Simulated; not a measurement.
**LuPd: response to strain**

Aim: deform LuPd (equal xy, yz and zx engineering shear strains of -2 %) and compute stress, forces and field gradients with LAPW, PAW and all-electron datasets made for the crystal.

Computed with an electronic-structure code (DFT PBEsol, scalar-relativistic, unless a step's input says otherwise).

### Step 1. The structure to begin with

The structure is cubic, space group Pm-3m (No. 221). The conventional cell has a = 3.415 Å, b = 3.415 Å, c = 3.415 Å, α = 90.00°, β = 90.00°, γ = 90.00°. Around Lu (site symmetry m-3m) lie 8 Pd at 2.96 Å. Pd (site symmetry m-3m) has 8 Lu at 2.96 Å as nearest neighbours.

Coordinates:

```xyz
2
Lattice="3.4150 0.0000 0.0000 0.0000 3.4150 0.0000 0.0000 0.0000 3.4150" Properties=species:S:1:pos:R:3 pbc="T T T"
Lu    0.0000    0.0000    0.0000
Pd    1.7075    1.7075    1.7075
```

Atoms are numbered in the order of the input: Lu1, Pd2.

### Step 2. The deformed structure

Space group Pm-3m before, R-3m after.

### Step 3. LAPW, all electrons

The input, input.yaml:

```yaml
crystal:
  lattice:
    - [3.415, -0.03415, -0.03415]
    - [-0.03415, 3.415, -0.03415]
    - [-0.03415, -0.03415, 3.415]
  atoms:
    - { symbol: Lu, position: [0.0, 0.0, 0.0] }
    - { symbol: Pd, position: [0.5, 0.5, 0.5] }
kpoints:
  mp_grid: { grid: [10, 10, 10] }
  band_path:
    path:
      - [0.0, 0.0, 0.0]
      - [0.5, 0.0, 0.0]
      - [0.5, -0.5, 0.5]
      - [0.4804921086, -0.5195078914, 0.4804921086]
      - [0.4804921086, 0.4804921086, 0.4804921086]
      - [0.0, 0.0, 0.0]
      - [0.5, -0.5, 0.0]
    npoints: 5
scf:
  occupations: { method: fermi_dirac, width: 0.05 }
hamiltonian:
  xc: pbesol
  pseudopotentials: { kind: all_electron, lapw: { basis_error: 0.0005 } }
output:
  forces: true
  stress: true
  eigenvalues: true
```

The run is started by

```console
$ dft run input.yaml --threads 1 --pin off --max-ram 3072MiB --backend cpu --events-out ev --progress --plain --runs-dir out
```

Output (excerpt; [...] marks lines left out):

```text
LAPW: plane waves up to 8.424 Å⁻¹, error target 5.0e-4 eV per atom; small_component_spin mean_spin; Pd in spheres of 1.411 Å, 28 of its electrons in bands, Dirac shells []; Lu in spheres of 1.487 Å, 41 of its electrons in bands, Dirac shells []
[...]
Pseudopotentials: kind: all_electron
Pseudopotential: Lu, LAPW, valence charge 41, Koelling and Harmon's equation, gaussian nucleus
Pseudopotential: Pd, LAPW, valence charge 28, Koelling and Harmon's equation, gaussian nucleus
Functional definition: PBEsol
[...]
Crystal: 2 atoms, lattice volume = 39.814 Å³
Basis set: ecut = 270.3651948147493 eV, 413 PW (Γ), exchange–correlation at level 2
Bands: 42, of which v1, the nominal top of the filled ones, is band 35 counted from 1 (34 counted from 0)
Symmetry: 12 space group operations
Space group: R-3m (ITA 166), of the structure as read, at distance tolerance 3.4e-5 Å
k-points: 116 of 1000
[...]
SCF iter   1: F=—  HF=-533367.527633 eV  |F-HF|=—  |Δ(HF+E_count)|=         —  Δρ=9.16e-2  dr2=5.52e0  ethr=8.00e-3  ⟨swp⟩=2.0  Hψ=27963  notcnv=0
[...]
the basis was enlarged: its passes take 175.9 KiB over the memory plan, 1 of 1 planned eigensolver slots
[...]
SCF iter  14: F=-533364.424590 eV  HF=-533364.424590 eV  |F-HF|=6.98e-10  |Δ(HF+E_count)|=   2.26e-8  Δρ=2.17e-6  dr2=1.85e-9  ethr=6.05e-11  ⟨swp⟩=2.0  Hψ=14357  notcnv=0
[...]
NSCF: frozen V_eff on 31 k-points
SCF converged after 14 iterations
Free energy (F): -533364.424590 eV
[...]
E sigma→0 (E₀):  -533364.417337 eV
Entropy (-TS):   -0.014507 eV (-7.254 meV/atom)
Fermi energy:    19.371558 eV
[...]
--- Forces (eV/Å), atoms counted from 1 ---
  atom   1  Lu     0.00000000    -0.00000000     0.00000000
  atom   2  Pd    -0.00000000    -0.00000000    -0.00000000
[...]
--- Stress (GPa, compression-positive) ---
       -2.081700       0.777138       0.777138
        0.777138      -2.081700       0.777138
        0.777138       0.777138      -2.081700
  P = ⅓ Tr σ = -2.0817 GPa (-20.817 kbar)
--- Band table (eV; the first three rows and the last of 116) ---
[...]
```

It took 50 s on 1 thread of Intel Xeon Platinum 8488C (Sapphire Rapids), shared host; peak memory 0.67 GiB.

In short: pressure -2.08 GPa; no gap.

### Step 4. PAW with frozen cores

The input, input.yaml:

```yaml
crystal:
  lattice:
    - [3.415, -0.03415, -0.03415]
    - [-0.03415, 3.415, -0.03415]
    - [-0.03415, -0.03415, 3.415]
  atoms:
    - { symbol: Lu, position: [0.0, 0.0, 0.0] }
    - { symbol: Pd, position: [0.5, 0.5, 0.5] }
kpoints:
  mp_grid: { grid: [10, 10, 10] }
scf:
  occupations: { method: fermi_dirac, width: 0.05 }
hamiltonian:
  xc: pbesol
  pseudopotentials: { kind: paw }
output:
  forces: true
  stress: true
  eigenvalues: true
  efg: { contact_densities: true }
  write_density: true
  write_potential: true
  elf: true
  volumetric_format: npy
```

The run is started by

```console
$ dft run input.yaml --threads 1 --pin off --max-ram 3072MiB --backend cpu --events-out ev --progress --plain --runs-dir out
```

Output (excerpt; [...] marks lines left out):

```text
Pd, Lu: output.efg is read without spin–orbit coupling, which moves field gradients at and beside such atoms by some per cent and up to a factor of two; PAW files take it under magnetization.noncollinear and magnetization.spin_orbit
[...]
Pseudopotentials: kind: paw
Pseudopotential: Lu, paw, valence charge 25, recommended cutoff 420 eV (normal)
Pseudopotential: Pd, paw, valence charge 18, recommended cutoff 420 eV (normal)
Functional definition: PBEsol
[...]
Crystal: 2 atoms, lattice volume = 39.814 Å³
Basis set: ecut = 420 eV, 763 PW (Γ), exchange–correlation on 48×48×48 points (8 copies of the dense FFT grid, shifted against one another)
Bands: 26, of which v1, the nominal top of the filled ones, is band 22 counted from 1 (21 counted from 0)
Symmetry: 12 space group operations
Space group: R-3m (ITA 166), of the structure as read, at distance tolerance 3.4e-5 Å
k-points: 116 of 1000
[...]
Free energy (F): -21519.924916 eV
[...]
E sigma→0 (E₀):  -21519.917661 eV
Entropy (-TS):   -0.014509 eV (-7.255 meV/atom)
Fermi energy:    17.810678 eV
[...]
--- Forces (eV/Å), atoms counted from 1 ---
  atom   1  Lu     0.00000000     0.00000000    -0.00000000
  atom   2  Pd    -0.00000000     0.00000000     0.00000000
[...]
--- Stress (GPa, compression-positive) ---
       -2.084490       0.777779       0.777779
        0.777779      -2.084490       0.777779
        0.777779       0.777779      -2.084490
  P = ⅓ Tr σ = -2.0845 GPa (-20.845 kbar)
--- PAW observables at the nuclei: V_zz in 10²¹ V/m², potentials from the cell's mean, atoms counted from 1 ---
  atom   1  Lu V_zz =    -0.459525   η = 0.0000   by run symmetry: allowed
            electrostatic potential = -13873.690149 V   contact ρ = 6956100.116151 e/Å³
  atom   2  Pd V_zz =    +1.910847   η = 0.0000   by run symmetry: allowed
            electrostatic potential = -7252.755650 V   contact ρ = 864385.299359 e/Å³
--- Band table (eV; the first three rows and the last of 116) ---
[... band rows left out ...]
[...]
```

Run time: 8.3 s. Hardware: 1 thread of Intel Xeon Platinum 8488C (Sapphire Rapids), shared host; peak memory 0.52 GiB.

In short: pressure -2.08 GPa; no gap; Vzz Lu1 -0.46 (η = 0.00), Pd2 1.91 (η = 0.00) (10²¹ V/m²).

The fields are shown in the conventional cell of this run's space group, carried over from its grid by interpolation.

Density in a lattice plane of the grid's cell (edges 4.88 and 5.80 Å, at 0.000 of the third edge), which holds Lu and Pd.

Ten even steps from ' ' (0.10 e/Å³) to '@' (47.47 e/Å³):
```
**==..                              ..==
....                                  ..
                                        
                                        
                                        
                                        
                                        
....                                  ..
::::..                              ..::
::::..                              ..::
::::..                              ..::
....                                  ..
                                        
                                        
                                        
                                        
                                        
....                                  ..
**==..                              ..==
@@**::                              ::**
```
Columns run along the first of these edges and rows up along the second, over one cell in 20 and 20 even steps from the bottom left corner. Atoms in the plane (fractional): Lu at (0.00, 0.00), Pd at (0.00, 0.50).

ELF in the same plane.

Ten even steps from '0' (0.10) to '9' (0.86):
```
99972012322232102799
99740012222222100479
54200023222223200024
00000222222222220000
11122222111112222211
22222321110111232222
43222221100011222223
55432222100012222345
34542222100012222454
13553222100012223553
34542222100012222454
55432222100012222345
43222221100011222223
22222321110111232222
11122222111112222211
00000222222222220000
54200023222223200024
99740012222222100479
99972012322232102799
99983002322232003899
```
Columns run along the first of these edges and rows up along the second, over one cell in 20 and 20 even steps from the bottom left corner. Atoms in the plane (fractional): Lu at (0.00, 0.00), Pd at (0.00, 0.50).

Both are smooth fields of the valence electrons: close to the nuclei they are not physical.

### Step 5. All-electron PAW on datasets made for the crystal

input.yaml: that of step 4 with these lines changed.

```diff
@@ -14,3 +14,3 @@
   xc: pbesol
-  pseudopotentials: { kind: paw }
+  pseudopotentials: { kind: all_electron, datasets: crystal }
 output:
@@ -20,5 +20 @@
   efg: { contact_densities: true }
-  write_density: true
-  write_potential: true
-  elf: true
-  volumetric_format: npy
```

The run is started by

```console
$ dft run input.yaml --threads 1 --pin off --max-ram 3072MiB --backend cpu --events-out ev --progress --plain --runs-dir out
```

Output (excerpt; [...] marks lines left out):

```text
[...]
band count auto-derived: 28 (N_el = 43.0; filled up to band 22; 26 by the electrons, moments and atoms)
Pd, Lu: output.efg is read without spin–orbit coupling, which moves field gradients at and beside such atoms by some per cent and up to a factor of two; PAW files take it under magnetization.noncollinear and magnetization.spin_orbit
[...]
Pseudopotentials: kind: all_electron
Pseudopotential: Lu, paw, valence charge 25, recommended cutoff 340 eV (normal), Koelling and Harmon's equation, gaussian nucleus
Pseudopotential: Pd, paw, valence charge 18, recommended cutoff 340 eV (normal), Koelling and Harmon's equation, gaussian nucleus
Functional definition: PBEsol
[...]
Crystal: 2 atoms, lattice volume = 39.814 Å³
Basis set: ecut = 340 eV, 575 PW (Γ), exchange–correlation on 48×48×48 points (8 copies of the dense FFT grid, shifted against one another)
[...]
Fermi energy:    19.371543 eV
[...]
  The terms above E_closure are by the made datasets' own strengths, without shells solved beside the bands.
--- Forces (eV/Å), atoms counted from 1 ---
  atom   1  Lu    -0.00000000     0.00000000    -0.00000000
  atom   2  Pd     0.00000000     0.00000000     0.00000000
[...]
--- Stress (GPa, compression-positive) ---
       -2.082451       0.777074       0.777074
        0.777074      -2.082451       0.777074
        0.777074       0.777074      -2.082451
  P = ⅓ Tr σ = -2.0825 GPa (-20.825 kbar)
--- PAW observables at the nuclei: V_zz in 10²¹ V/m², potentials from the cell's mean, atoms counted from 1 ---
  atom   1  Lu V_zz =    -0.594221   η = 0.0000   by run symmetry: allowed
            electrostatic potential = -13871.019455 V   contact ρ = 6952979.088206 e/Å³
  atom   2  Pd V_zz =    +1.900828   η = 0.0000   by run symmetry: allowed
            electrostatic potential = -7250.969410 V   contact ρ = 864387.481334 e/Å³
--- Band table (eV; the first three rows and the last of 116) ---
[... band rows left out ...]
[...]
```

Wall time 25 s (1 thread of Intel Xeon Platinum 8488C (Sapphire Rapids), shared host); peak memory 0.8 GiB.

In short: pressure -2.08 GPa; no gap; Vzz Lu1 -0.59 (η = 0.00), Pd2 1.90 (η = 0.00) (10²¹ V/m²).

### Step 6. Side by side

Stress (GPa, compression positive):

```
          method     xx     yy     zz    yz    xz    xy
            LAPW  -2.08  -2.08  -2.08  0.78  0.78  0.78
             PAW  -2.08  -2.08  -2.08  0.78  0.78  0.78
crystal datasets  -2.08  -2.08  -2.08  0.78  0.78  0.78
```

| method | pressure (GPa) | Vzz Lu1 (10²¹ V/m²) | Vzz Pd2 (10²¹ V/m²) | SCF cycles, all passes |
| --- | --- | --- | --- | --- |
| LAPW | -2.08 | – | – | 14 |
| PAW | -2.08 | -0.46 | 1.91 | 8 |
| crystal datasets | -2.08 | -0.59 | 1.90 | 12 |

### Step 7. What came out

| quantity | value |
| --- | --- |
| pressure | LAPW -2.08, PAW -2.08, crystal datasets -2.08 GPa |
| largest shear or deviatoric stress (LAPW) | 0.78 GPa |

What this shows: The largest part of the stress beyond the pressure is 0.78 GPa in size; the atoms are carried along and not relaxed. No run of the undeformed cell stands beside it, so the pressure holds what the given cell had before the change. PAW: stress within 0.01 GPa of LAPW. Crystal datasets: stress within 0.01 GPa of LAPW. Spin-orbit coupling is left out, though the cell holds Lu; in elements this heavy it can shift bands and gaps by tenths of an eV.
